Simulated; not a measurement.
# MgAu: single points about a listed cell, part 2 of 2

How do energy, forces, pressure and gap of MgAu change under random distortions, further strains and shifts, swapped elements, distortions that keep the symmetry? Each case is one self-consistent run.

DFT PBE, scalar-relativistic, plane waves, PAW. The steps go on from the part before.

## Step 6: A distortion that keeps the symmetry

Against the listed cell: strain xx, yy, zz, yz, xz, xy = -1.6, -1.6, -1.6, +0.0, +0.0, +0.0 %.

input.yaml

```yaml
crystal:
  lattice:
    - [3.2055524, 0.0, 0.0]
    - [0.0, 3.2055524, 0.0]
    - [0.0, 0.0, 3.2055524]
  atoms:
    - { symbol: Mg, position: [0.5, 0.5, 0.5] }
    - { symbol: Au, position: [0.0, 0.0, 0.0] }
basis:
  ecutwfc: 420
kpoints:
  mp_grid: { grid: [14, 14, 14] }
hamiltonian:
  xc: pbe
scf:
  occupations: { method: gaussian, width: 0.1 }
output:
  forces: true
  stress: true
  eigenvalues: true
```

Command:

```bash
$ dft run input.yaml --threads 1 --pin off --max-ram 1331MiB --backend cpu --events-out ev --progress --plain --runs-dir out
```

What it wrote, cut to the lines that bear on the results:

```text
Warning: RAYON_NUM_THREADS=1 ignored (pool sized by the plan → 1); use --threads N
[...]
Pseudopotentials: kind: paw
Pseudopotential: Mg, paw, valence charge 10, recommended cutoff 420 eV (normal), Mg.paw
Pseudopotential: Au, paw, valence charge 19, recommended cutoff 420 eV (normal), Au.paw
Functional definition: PBE
[...]
Crystal: 2 atoms, lattice volume = 32.939 Å³
Basis set: ecut = 420 eV, 619 PW (Γ), exchange–correlation on 48×48×48 points (8 copies of the dense FFT grid, shifted against one another)
Bands: 19, of which v1, the nominal top of the filled ones, is band 15 counted from 1 (14 counted from 0)
Symmetry: 48 space group operations
Space group: Pm-3m (ITA 221), of the structure as read, at distance tolerance 3.2e-5 Å
k-points: 120 of 2744
[...]
SCF iter   1: F=—  HF=-15074.266083 eV  |F-HF|=—  |Δ(HF+E_count)|=         —  Δρ=1.25e-3  dr2=6.29e-4  ethr=1.77e-3  ⟨swp⟩=4.9  Hψ=9585  notcnv=0
[...]
SCF iter   6: F=-15074.267083 eV  HF=-15074.267083 eV  |F-HF|=1.98e-9  |Δ(HF+E_count)|=   1.40e-8  Δρ=2.65e-6  dr2=3.28e-9  ethr=3.45e-10  ⟨swp⟩=5.6  Hψ=8517  notcnv=0
[...]
SCF converged after 6 iterations
Free energy (F): -15074.267083 eV
[...]
E sigma→0 (E₀):  -15074.265407 eV
Entropy (-TS):   -0.003354 eV (-1.677 meV/atom)
Fermi energy:    15.350182 eV
[...]
--- Forces (eV/Å), atoms counted from 1 ---
  atom   1  Mg     0.00000000    -0.00000000    -0.00000000
  atom   2  Au     0.00000000     0.00000000    -0.00000000
[...]
--- Stress (GPa, compression-positive) ---
        9.461489       0.000000       0.000000
        0.000000       9.461489       0.000000
        0.000000       0.000000       9.461489
  P = ⅓ Tr σ = 9.4615 GPa (94.615 kbar)
--- Band table (eV; the first three rows and the last of 120) ---
  k-point 0: bands = ["-90.9504", "-60.3818", "-42.3636", "-42.3636", "-42.3636", "-27.1289", "-27.1289", "-27.1289", "5.8089", "9.2123", "9.2123", "11.1575", "11.1575", "11.1575", "20.8888", "20.8888", "20.8888", "24.4432", "24.4432"]
[...]
```

It took 5.6 s on 1 thread of an Arm CPU, shared host; peak memory 0.36 GiB.

## Step 7: A random distortion, cell strained

Against the listed cell: strain xx, yy, zz, yz, xz, xy = -0.6, -1.1, -0.1, +0.1, +0.0, -0.3 %; atoms moved by 0.06 Å root mean square, at most 0.06 Å.

input.yaml

```yaml
crystal:
  lattice:
    - [3.2397719, -0.01020067, 0.00019554]
    - [-0.01020067, 3.22328136, 0.00368267]
    - [0.00019554, 0.00368267, 3.25564323]
  atoms:
    - { symbol: Mg, position: [0.4905799325, 0.4915955815, 0.4866001841] }
    - { symbol: Au, position: [0.0094200675, 0.0084044185, 0.0133998159] }
basis:
  ecutwfc: 420
kpoints:
  mp_grid: { grid: [12, 12, 12] }
hamiltonian:
  xc: pbe
scf:
  occupations: { method: gaussian, width: 0.1 }
output:
  forces: true
  stress: true
  eigenvalues: true
```

Command:

```bash
$ dft run input.yaml --threads 1 --pin off --max-ram 1331MiB --backend cpu --events-out ev --progress --plain --runs-dir out
```

What it wrote, cut to the lines that bear on the results:

```text
Warning: RAYON_NUM_THREADS=1 ignored (pool sized by the plan → 1); use --threads N
[...]
[... 4 set-up lines as earlier in the session ...]
[...]
Crystal: 2 atoms, lattice volume = 33.997 Å³
Basis set: ecut = 420 eV, 687 PW (Γ), exchange–correlation on 48×48×48 points (8 copies of the dense FFT grid, shifted against one another)
Bands: 19, of which v1, the nominal top of the filled ones, is band 15 counted from 1 (14 counted from 0)
[... 1 set-up line as earlier in the session ...]
Space group: P1 (ITA 1), of the structure as read, at distance tolerance 3.2e-5 Å
k-points: 868 of 1728 (time reversal used)
[...]
SCF iter   1: F=—  HF=-15074.286650 eV  |F-HF|=—  |Δ(HF+E_count)|=         —  Δρ=1.18e-3  dr2=5.71e-4  ethr=1.77e-3  ⟨swp⟩=4.9  Hψ=69651  notcnv=0
[...]
SCF iter   6: F=-15074.287706 eV  HF=-15074.287706 eV  |F-HF|=8.05e-9  |Δ(HF+E_count)|=   1.36e-8  Δρ=4.83e-6  dr2=1.09e-8  ethr=3.37e-10  ⟨swp⟩=3.5  Hψ=63793  notcnv=0
[...]
SCF converged after 6 iterations
Free energy (F): -15074.287706 eV
[...]
E sigma→0 (E₀):  -15074.286095 eV
Entropy (-TS):   -0.003221 eV (-1.611 meV/atom)
Fermi energy:    14.669817 eV
[...]
--- Forces (eV/Å), atoms counted from 1 ---
  atom   1  Mg     0.24390947     0.21385613     0.33734494
  atom   2  Au    -0.24383084    -0.21378999    -0.33723439
[...]
--- Stress (GPa, compression-positive) ---
        6.254152       0.625033       0.367574
        0.625033       6.346391       0.190769
        0.367574       0.190769       6.167678
  P = ⅓ Tr σ = 6.2561 GPa (62.561 kbar)
--- Band table (eV; the first three rows and the last of 868) ---
  k-point 0: bands = ["-91.4586", "-61.0212", "-42.8756", "-42.8722", "-42.8695", "-27.7699", "-27.7686", "-27.7684", "5.4432", "8.7784", "8.7953", "10.6002", "10.6273", "10.6372", "20.0483", "20.1929", "20.3414", "23.6978", "23.7442"]
[...]
```

It took 69 s on 1 thread of an Arm CPU, shared host; peak memory 0.79 GiB.

Sizes of the forces (eV/Å): Mg1 0.47, Au2 0.47.

## Step 8: A distortion that keeps the symmetry

The change: strain xx, yy, zz, yz, xz, xy = +2.1, +2.1, +2.1, +0.0, +0.0, +0.0 %.

input.yaml

```yaml
crystal:
  lattice:
    - [3.32704792, 0.0, 0.0]
    - [0.0, 3.32704792, 0.0]
    - [0.0, 0.0, 3.32704792]
  atoms:
    - { symbol: Mg, position: [0.5, 0.5, 0.5] }
    - { symbol: Au, position: [0.0, 0.0, 0.0] }
basis:
  ecutwfc: 420
kpoints:
  mp_grid: { grid: [14, 14, 14] }
hamiltonian:
  xc: pbe
scf:
  occupations: { method: gaussian, width: 0.1 }
output:
  forces: true
  stress: true
  eigenvalues: true
```

Command:

```bash
$ dft run input.yaml --threads 1 --pin off --max-ram 1331MiB --backend cpu --events-out ev --progress --plain --runs-dir out
```

What it wrote, cut to the lines that bear on the results:

```text
Warning: RAYON_NUM_THREADS=1 ignored (pool sized by the plan → 1); use --threads N
[...]
[... 4 set-up lines as earlier in the session ...]
[...]
Crystal: 2 atoms, lattice volume = 36.828 Å³
Basis set: ecut = 420 eV, 739 PW (Γ), exchange–correlation on 48×48×48 points (8 copies of the dense FFT grid, shifted against one another)
Bands: 19, of which v1, the nominal top of the filled ones, is band 15 counted from 1 (14 counted from 0)
[... 1 set-up line as earlier in the session ...]
Space group: Pm-3m (ITA 221), of the structure as read, at distance tolerance 3.3e-5 Å
k-points: 120 of 2744
[...]
SCF iter   1: F=—  HF=-15074.348625 eV  |F-HF|=—  |Δ(HF+E_count)|=         —  Δρ=1.10e-3  dr2=6.09e-4  ethr=1.77e-3  ⟨swp⟩=4.9  Hψ=9640  notcnv=0
[...]
SCF iter   6: F=-15074.349544 eV  HF=-15074.349544 eV  |F-HF|=3.81e-9  |Δ(HF+E_count)|=   8.26e-9  Δρ=3.56e-6  dr2=4.43e-9  ethr=1.12e-10  ⟨swp⟩=3.3  Hψ=8107  notcnv=0
[...]
SCF converged after 6 iterations
Free energy (F): -15074.349544 eV
[...]
E sigma→0 (E₀):  -15074.347898 eV
Entropy (-TS):   -0.003291 eV (-1.645 meV/atom)
Fermi energy:    13.282907 eV
[...]
--- Forces (eV/Å), atoms counted from 1 ---
  atom   1  Mg     0.00000000    -0.00000000     0.00000000
  atom   2  Au    -0.00000000     0.00000000     0.00000000
[...]
--- Stress (GPa, compression-positive) ---
       -1.518585      -0.000000       0.000000
       -0.000000      -1.518585       0.000000
        0.000000       0.000000      -1.518585
  P = ⅓ Tr σ = -1.5186 GPa (-15.186 kbar)
--- Band table (eV; the first three rows and the last of 120) ---
  k-point 0: bands = ["-92.6482", "-62.6054", "-44.0611", "-44.0611", "-44.0611", "-29.3545", "-29.3545", "-29.3545", "4.5797", "7.8037", "7.8037", "9.3800", "9.3800", "9.3800", "18.5244", "18.5244", "18.5244", "21.9165", "21.9165"]
[...]
```

Run time: 6.3 s. Hardware: 1 thread of an Arm CPU, shared host; peak memory 0.36 GiB.

## Step 9: A change within a subgroup

The change: strain xx, yy, zz, yz, xz, xy = +2.6, +2.6, +2.2, -1.0, +1.0, -0.2 %; atoms moved by 0.10 Å root mean square, at most 0.10 Å.

input.yaml

```yaml
crystal:
  lattice:
    - [3.34516796, -0.00648541, 0.03259]
    - [-0.00648541, 3.34516796, -0.03259]
    - [0.03259, -0.03259, 3.33206678]
  atoms:
    - { symbol: Mg, position: [0.4783029524, 0.4783029524, 0.5] }
    - { symbol: Au, position: [0.0216970476, 0.0216970476, 0.0] }
basis:
  ecutwfc: 420
kpoints:
  mp_grid: { grid: [12, 12, 12] }
hamiltonian:
  xc: pbe
scf:
  occupations: { method: gaussian, width: 0.1 }
output:
  forces: true
  stress: true
  eigenvalues: true
  populations: true
```

Command:

```bash
$ dft run input.yaml --threads 1 --pin off --max-ram 1331MiB --backend cpu --events-out ev --progress --plain --runs-dir out
```

What it wrote, cut to the lines that bear on the results:

```text
Warning: RAYON_NUM_THREADS=1 ignored (pool sized by the plan → 1); use --threads N
[...]
[... 4 set-up lines as earlier in the session ...]
[...]
Crystal: 2 atoms, lattice volume = 37.279 Å³
Basis set: ecut = 420 eV, 739 PW (Γ), exchange–correlation on 48×48×48 points (8 copies of the dense FFT grid, shifted against one another)
Bands: 19, of which v1, the nominal top of the filled ones, is band 15 counted from 1 (14 counted from 0)
Symmetry: 2 space group operations
Space group: C2 (ITA 5), of the structure as read, at distance tolerance 3.3e-5 Å
k-points: 476 of 1728 (time reversal used)
[...]
SCF converged after 6 iterations
Free energy (F): -15074.285938 eV
[...]
E sigma→0 (E₀):  -15074.284412 eV
Entropy (-TS):   -0.003051 eV (-1.525 meV/atom)
Fermi energy:    13.024973 eV
[...]
--- Forces (eV/Å), atoms counted from 1 ---
  atom   1  Mg     0.38693619     0.38693619    -0.00000000
  atom   2  Au    -0.38695732    -0.38695732     0.00000000
[...]
--- Stress (GPa, compression-positive) ---
       -1.340817       1.103873      -0.806726
        1.103873      -1.340817       0.806726
       -0.806726       0.806726      -0.965483
  P = ⅓ Tr σ = -1.2157 GPa (-12.157 kbar)
--- Band table (eV; the first three rows and the last of 476) ---
  k-point 0: bands = ["-92.8368", "-62.8103", "-44.2587", "-44.2552", "-44.2415", "-29.5612", "-29.5598", "-29.5582", "4.4518", "7.6219", "7.6379", "9.1464", "9.1481", "9.2128", "18.2099", "18.2758", "18.3908", "21.7004", "21.7061"]
[...]
--- Löwdin populations: 2 sites ---
  site symbol       q [e]
     0     Mg      9.0950
     1     Au     19.3441
  spilling = 0.019340 (of n_electrons = 29.000000)
```

Run time: 53 s. Hardware: 1 thread of an Arm CPU, shared host; peak memory 0.58 GiB.

Site by site:

```
atom  Löwdin electrons
 Mg1              9.10
 Au2             19.34
```

The Löwdin counts miss 0.56 of the 29 electrons, which the atomic orbitals do not span, so they are no charges.

Sizes of the forces (eV/Å): Mg1 0.55, Au2 0.55.

## Step 10: All points side by side

This closing draws on all 2 parts.

```
step                                                case  energy (meV/atom)  pressure (GPa)  largest force (eV/Å)  gap on the mesh (eV)
   2                  a random distortion, cell strained               +0.0            -5.1                  0.24                  0.00
   3                     a change within the space group             -13.4*             8.3                  0.00                  0.00
   5  substitution of an element, cell strained: Mg → Zn                n/a            18.5                  0.00                  0.00
   6                a distortion that keeps the symmetry              -4.8*             9.5                  0.00                  0.00
   7                  a random distortion, cell strained              -15.1             6.3                  0.47                  0.00
   8                a distortion that keeps the symmetry             -46.0*            -1.5                  0.00                  0.00
   9                          a change within a subgroup              -14.3            -1.2                  0.55                  0.00
```

Energies are counted from step 2, with the smearing taken to zero; a star marks another k mesh, which can shift energies by itself, so starred rows don't rank against the others. Other atoms or functionals have another zero of energy (n/a). A gap of 0.00 means none on the mesh at this level.

Among the distorted cells of the listed formula and level the largest force, 0.55 eV/Å, comes in step 9, shared by 2 atoms. The pressure is 9.5 GPa in the smallest cell and -5.1 GPa in the largest; between them shape and moved atoms count too. The distorted cells of the listed formula and level show no gap on the mesh. Spin-orbit coupling is left out for Au.
